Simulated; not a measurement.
# The Ti-Cd system: small convex hull from a Python script

Aim: a small convex hull, for the Ti-Cd system, run from a script.

Program: the Python package of the program. Level of theory: DFT PBEsol, plane waves, PAW. These are calculated values, not measurements.

## Step 1: The structure

TiCd P4/nmm: It takes space group P4/nmm (No. 129, tetragonal). Conventional cell: a = 2.904 Å, b = 2.904 Å, c = 8.954 Å, α = 90.00°, β = 90.00°, γ = 90.00°. Around Ti (site symmetry 4mm) lie 8 Ti at 2.82 to 2.90 Å and 4 Cd at 3.12 Å. Cd (site symmetry 4mm) is surrounded by 8 Cd at 2.90 to 3.10 Å and 4 Ti at 3.12 Å.

Ti3Cd Pm-3m: Symmetry: Pm-3m, No. 221, cubic system. The conventional cell has a = 4.151 Å, b = 4.151 Å, c = 4.151 Å, α = 90.00°, β = 90.00°, γ = 90.00°. Ti (site symmetry 4/mmm) has 8 Ti at 2.94 Å and 4 Cd at 2.94 Å as nearest neighbours. Cd (site symmetry m-3m) has 12 Ti at 2.94 Å as nearest neighbours.

Ti P6_3/mmc: It takes space group P6_3/mmc (No. 194, hexagonal). The conventional cell has a = 2.950 Å, b = 2.950 Å, c = 4.680 Å, α = 90.00°, β = 90.00°, γ = 120.00°. Ti (site symmetry -6m2) is surrounded by 12 Ti at 2.89 to 2.95 Å.

Cd P6_3/mmc: The structure is hexagonal, space group P6_3/mmc (No. 194). Conventional cell: a = 2.979 Å, b = 2.979 Å, c = 5.618 Å, α = 90.00°, β = 90.00°, γ = 120.00°. Cd (site symmetry -6m2) is surrounded by 12 Cd at 2.98 to 3.29 Å.

No structure file is read: the coordinates are typed or built in the script.

## Step 2: The script

File ticd_hull.py:

```python
"""Stability of Ti-Cd compounds against each other, after relaxing cells and atoms."""

from collections import Counter
import warnings

import dft as az
import pandas as pd
from pymatgen.analysis.phase_diagram import PDEntry, PhaseDiagram
from pymatgen.core import Composition

XC = "PBEsol"
CUTOFF = 520
KSPACING = 0.33
OCCUPATIONS = "fermi_dirac"
SIGMA = 0.05

PHASES = {
    "TiCd P4/nmm": (
        [[2.904, 0.0, 0.0], [0.0, 2.904, 0.0], [0.0, 0.0, 8.954]],
        [
            ("Ti", [0.0, 0.5, 0.608]),
            ("Ti", [0.5, 0.0, 0.392]),
            ("Cd", [0.0, 0.5, 0.13]),
            ("Cd", [0.5, 0.0, 0.87]),
        ],
    ),
    "Ti3Cd Pm-3m": (
        [[4.15101, 0.0, 0.0], [0.0, 4.15101, 0.0], [0.0, 0.0, 4.15101]],
        [
            ("Ti", [0.0, 0.5, 0.5]),
            ("Ti", [0.5, 0.0, 0.5]),
            ("Ti", [0.5, 0.5, 0.0]),
            ("Cd", [0.0, 0.0, 0.0]),
        ],
    ),
    "Ti": (
        [[2.95, 0.0, 0.0], [-1.475, 2.55477, 0.0], [0.0, 0.0, 4.68]],
        [
            ("Ti", [1 / 3, 2 / 3, 0.25]),
            ("Ti", [2 / 3, 1 / 3, 0.75]),
        ],
    ),
    "Cd": (
        [[2.97887, 0.0, 0.0], [-1.48944, 2.57978, 0.0], [0.0, 0.0, 5.61765]],
        [
            ("Cd", [1 / 3, 2 / 3, 0.25]),
            ("Cd", [2 / 3, 1 / 3, 0.75]),
        ],
    ),
}


def build(vectors, sites):
    crystal = az.Crystal(lattice=az.Lattice.of(vectors))
    for symbol, position in sites:
        crystal = crystal.atom(symbol, position)
    return crystal


def ground_state(name, crystal):
    calc = (
        crystal.calculation()
        .functional(XC)
        .basis(CUTOFF)
        .kpoints(spacing=KSPACING)
        .occupations(OCCUPATIONS, width=SIGMA)
    )
    calc = calc.relax(force_tolerance=0.01, cell=True)
    return calc.run(threads=1, backend="cpu")


def counts(outcome):
    return Counter(site.symbol for site in outcome.lattice.sites)

warnings.simplefilter("ignore", az.DeckWarning)

phases = {name: build(*cell) for name, cell in PHASES.items()}

done = {}
for name, crystal in phases.items():
    done[name] = ground_state(name, crystal)
    print(f"{name}: {done[name].report['energy_sigma0_ev']:.4f} eV, {len(done[name].lattice.sites)} atoms")

entries = [PDEntry(Composition(dict(counts(o))), o.report["energy_sigma0_ev"], name=name) for name, o in done.items()]
diagram = PhaseDiagram(entries)
rows = [(e.name, e.composition.get_atomic_fraction("Cd"), diagram.get_form_energy_per_atom(e), diagram.get_e_above_hull(e)) for e in entries]
rows.sort(key=lambda row: row[1])
print(pd.DataFrame(rows, columns=["phase", "x(Cd)", "E_form (eV/atom)", "above hull (eV/atom)"]).round(4).to_string(index=False))
print("on the hull of these phases:", ", ".join(row[0] for row in rows if row[3] < 1e-6))
```

## Step 3: The input behind the calls

The package turns the script's settings into the engine's input (first run):

```yaml
crystal:
  lattice:
    - [2.904, 0.0, 0.0]
    - [0.0, 2.904, 0.0]
    - [0.0, 0.0, 8.954]
  atoms:
    - { symbol: Ti, position: [0.0, 0.5, 0.608] }
    - { symbol: Ti, position: [0.5, 0.0, 0.392] }
    - { symbol: Cd, position: [0.0, 0.5, 0.13] }
    - { symbol: Cd, position: [0.5, 0.0, 0.87] }
basis:
  ecutwfc: 520.0
kpoints:
  mp_grid:
    kspacing: 0.33
hamiltonian:
  xc: pbesol
scf:
  occupations:
    method: fermi_dirac
    width: 0.05
relax:
  f_tol: 0.01
  cell: {}
```

## Step 4: The run

On the command line:

```console
python ticd_hull.py
```

**Question.** What results will this script give? Wanted: on the hull of these phases; energy of TiCd; energy of Ti3Cd.

The runs gave:

| quantity | value |
| --- | --- |
| on the hull of these phases | Ti, TiCd P4/nmm, Cd |
| runs compared | 4 |
| energy of TiCd (run 1) from the elements | -90 meV/atom |
| energy of Ti3Cd (run 2) from the elements | 3 meV/atom |

**Reading.** Among these few phases the hull runs through Ti, TiCd P4/nmm, Cd; other phases, not tried, may lie lower. TiCd lies 90 meV/atom below its elements, the most of the cells tried. In run 1, the volume shrank by 3.7 % over 2 moves, and the space group stayed P4/nmm. Measured lattice constant a of Ti: 2.9536 Å (298 K; “Impact of oxygen ordering on titanium lattice parameters”, 2024, arxiv:2402.07147). This calculation gives 2.902 Å (-1.7 %). 4 values of this kind are on record (2.9536 to 2.9646 Å); this one was drawn at random, colder ones first, those with a stated uncertainty first. Measured lattice constant c of Ti: 4.685 Å (298 K; “Impact of oxygen ordering on titanium lattice parameters”, 2024, arxiv:2402.07147). This calculation gives 4.589 Å (-2.0 %). 4 values of this kind are on record (4.685 to 4.7036 Å); this one was drawn at random, colder ones first, those with a stated uncertainty first. That is the cell relaxed with PBEsol, without thermal expansion or zero-point motion. In run 3, over 3 moves the cell shrank by 5.1 % in volume, and the space group stayed P6_3/mmc. Notes:
- For the metals among these cells the mesh is coarse, so their volumes and pressures are rough.
- Differences under about 40 meV an atom lie within the error of mesh and functional, so such verdicts may flip; only the cells listed enter the hull.

**Sources of the measured values.**

From “Impact of oxygen ordering on titanium lattice parameters”, 2024, arxiv:2402.07147, for a bulk crystal of Ti at 298 K: lattice constant a 2.9536 ± 0.0001 Å; lattice constant c 4.685 ± 0.0001 Å.

Run times: 5 timed runs behind this (inputs of 2 to 4 atoms) took 7.1 to 54 s of wall time each (median 14 s), on one thread of Arm Neoverse V1. The hosts were shared with other jobs. The program was a development build.
